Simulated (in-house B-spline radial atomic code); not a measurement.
**Excited states and polarisability of B⁺ by several methods**

Aim: excitation energies, oscillator strengths, polarisability and C6 of B⁺ by linear response on several mean fields, with the cost of each, set against tabulated values.

The numbers are computed with in-house B-spline radial atomic code version 1 (linear response of a closed shell, each method with its own adiabatic kernel; non-relativistic; B-spline basis; no spin-orbit coupling, no double excitations; only terms of natural parity, (−1)^L, with L up to 3 are computed), except any that are marked as measured or tabulated.

### 1 What is computed

| Quantity | Value |
| --- | --- |
| element | boron (Z = 5) |
| charge | +1 |
| configuration | [He] 2s2 |
| runs | TDHF; BSE on G0W0@HF; LDA (VWN5); PBE; PBE0; B3LYP; CAM-B3LYP; LC-ωPBE; ωB97X; HSE06; BHandHLYP; BLYP; PBEsol; BP86; exchange-only LDA; B97-1; RPBE; OLYP |

Outer shells as boxes (Hund's rule):

B⁺
```
[He] core
2s [↑↓]
```

### 2 TDHF

The run's settings:

```ini
Z = 5
electrons = 4.0
configuration = [He] 2s2
hamiltonian = nr
method = hf
box_radius = 41.61
intervals = 50
```

On the command line:

```console
$ python run_td.py task.json out
```

The settings of every run stand in task.json; they run in order.

### 3 BSE on G0W0@HF

Changes to the settings of step 2:

```diff
@@ -4,3 +4,3 @@
 hamiltonian = nr
-method = hf
+method = bse
 box_radius = 41.61
```

### 4 LDA (VWN5)

Changes to the settings of step 3:

```diff
@@ -4,3 +4,3 @@
 hamiltonian = nr
-method = bse
+method = lda,vwn
 box_radius = 41.61
```

### 5 PBE

Changes to the settings of step 4:

```diff
@@ -4,3 +4,3 @@
 hamiltonian = nr
-method = lda,vwn
+method = pbe,pbe
 box_radius = 41.61
```

### 6 PBE0

Changes to the settings of step 5:

```diff
@@ -4,3 +4,3 @@
 hamiltonian = nr
-method = pbe,pbe
+method = pbe0
 box_radius = 41.61
```

### 7 B3LYP

Changes to the settings of step 6:

```diff
@@ -4,3 +4,3 @@
 hamiltonian = nr
-method = pbe0
+method = b3lyp
 box_radius = 41.61
```

### 8 CAM-B3LYP

Changes to the settings of step 7:

```diff
@@ -4,3 +4,3 @@
 hamiltonian = nr
-method = b3lyp
+method = camb3lyp
 box_radius = 41.61
```

### 9 LC-ωPBE

Changes to the settings of step 8:

```diff
@@ -4,3 +4,3 @@
 hamiltonian = nr
-method = camb3lyp
+method = lc_wpbe
 box_radius = 41.61
```

### 10 ωB97X

Changes to the settings of step 9:

```diff
@@ -4,3 +4,3 @@
 hamiltonian = nr
-method = lc_wpbe
+method = wb97x
 box_radius = 41.61
```

### 11 HSE06

Changes to the settings of step 10:

```diff
@@ -4,3 +4,3 @@
 hamiltonian = nr
-method = wb97x
+method = hse06
 box_radius = 41.61
```

### 12 BHandHLYP

Changes to the settings of step 11:

```diff
@@ -4,3 +4,3 @@
 hamiltonian = nr
-method = hse06
+method = bhandhlyp
 box_radius = 41.61
```

### 13 BLYP

Changes to the settings of step 12:

```diff
@@ -4,3 +4,3 @@
 hamiltonian = nr
-method = bhandhlyp
+method = b88,lyp
 box_radius = 41.61
```

### 14 PBEsol

Changes to the settings of step 13:

```diff
@@ -4,3 +4,3 @@
 hamiltonian = nr
-method = b88,lyp
+method = pbesol
 box_radius = 41.61
```

### 15 BP86

Changes to the settings of step 14:

```diff
@@ -4,3 +4,3 @@
 hamiltonian = nr
-method = pbesol
+method = b88,p86
 box_radius = 41.61
```

### 16 exchange-only LDA

Changes to the settings of step 15:

```diff
@@ -4,3 +4,3 @@
 hamiltonian = nr
-method = b88,p86
+method = lda,
 box_radius = 41.61
```

### 17 B97-1

Changes to the settings of step 16:

```diff
@@ -4,3 +4,3 @@
 hamiltonian = nr
-method = lda,
+method = b97_1
 box_radius = 41.61
```

### 18 RPBE

Changes to the settings of step 17:

```diff
@@ -4,3 +4,3 @@
 hamiltonian = nr
-method = b97_1
+method = rpbe,pbe
 box_radius = 41.61
```

### 19 OLYP

Changes to the settings of step 18:

```diff
@@ -4,3 +4,3 @@
 hamiltonian = nr
-method = rpbe,pbe
+method = optx,lyp
 box_radius = 41.61
```

Q: Predict the outcome of this session. Wanted: for each run, threshold; 2s→2p ¹P; 2s→2p ³P, Tamm-Dancoff; α; C6; mean miss on measured terms.

As calculated:

```tsv
run	threshold (eV)	2s→2p ¹P (eV)	2s→2p ³P, Tamm-Dancoff (eV)	α (bohr³)	C6 (hartree bohr⁶)	mean miss on measured terms (eV; how many)	time
TDHF	23.778	8.335	3.208	11.38	31.70	1.19 (7)	under 0.1 s
BSE on G0W0@HF	24.928	8.964	4.324	9.949	25.90	0.18 (7)	0.7 s
LDA (VWN5)	19.407	8.472	4.320	10.78	29.17	1.30 (7)	under 0.1 s
PBE	19.505	8.626	4.051	10.64	28.82	1.36 (7)	under 0.1 s
PBE0	20.793	8.574	3.972	10.77	29.31	1.14 (7)	0.1 s
B3LYP	20.578	8.447	3.990	10.85	29.40	1.25 (7)	0.1 s
CAM-B3LYP	22.254	8.432	3.979	10.89	29.56	1.18 (7)	0.1 s
LC-ωPBE	23.809	8.553	3.927	10.79	29.38	0.93 (7)	0.1 s
ωB97X	23.310	8.464	4.291	11.24	31.45	1.01 (7)	0.1 s
HSE06	20.377	8.561	3.954	10.79	29.40	1.09 (7)	0.1 s
BHandHLYP	21.962	8.390	3.852	11.01	30.00	1.08 (7)	0.1 s
BLYP	19.398	8.490	3.977	10.76	29.07	1.51 (7)	under 0.1 s
PBEsol	19.373	8.604	4.132	10.73	29.21	1.39 (7)	under 0.1 s
BP86	19.594	8.592	4.078	10.74	29.26	1.30 (7)	under 0.1 s
exchange-only LDA	18.149	8.512	3.629	10.95	30.11	2.14 (7)	under 0.1 s
B97-1	20.552	8.571	4.390	10.76	29.26	1.10 (7)	0.1 s
RPBE	19.536	8.684	4.088	10.65	28.98	1.37 (7)	under 0.1 s
OLYP	19.436	8.715	4.190	10.69	29.25	1.51 (7)	under 0.1 s
measured or tabulated	-	9.100	4.631	-	-	-	-
```

In words: Measured terms are averages over J from NIST Handbook of Basic Atomic Spectroscopic Data (Sansonetti and Martin, J. Phys. Chem. Ref. Data 34, 1559 (2005)); singlets are compared in full response, triplets in Tamm-Dancoff. Of the 7 terms, those that a method leaves unstable, negative, mixed or above its threshold are not counted for it. Among the methods that reach 7 of them, BSE on G0W0@HF misses least (0.18 eV) and exchange-only LDA most (2.14 eV). α runs from 9.95 (BSE on G0W0@HF) to 11.4 bohr³ (TDHF). The semilocal functionals put the threshold at 18.1 to 19.6 eV, under Hartree-Fock's 23.8 eV, through self-interaction. In this BSE only levels near the gap carry their own quasi-particle shift; deeper ones move rigidly and higher empty ones not at all.

**Sources of the measured values.**

From NIST Handbook of Basic Atomic Spectroscopic Data (Sansonetti and Martin, J. Phys. Chem. Ref. Data 34, 1559 (2005)): 2s→2p ³P term of B⁺ 4.6308 eV; 2s→2p ¹P term of B⁺ 9.1 eV.

Run times: 9 of the runs behind this needed 0.1 to 0.7 s of wall time each (median 0.1 s), on one thread of Intel Xeon 6975P-C (Granite Rapids). The hosts were shared with other jobs, which can slow a run.
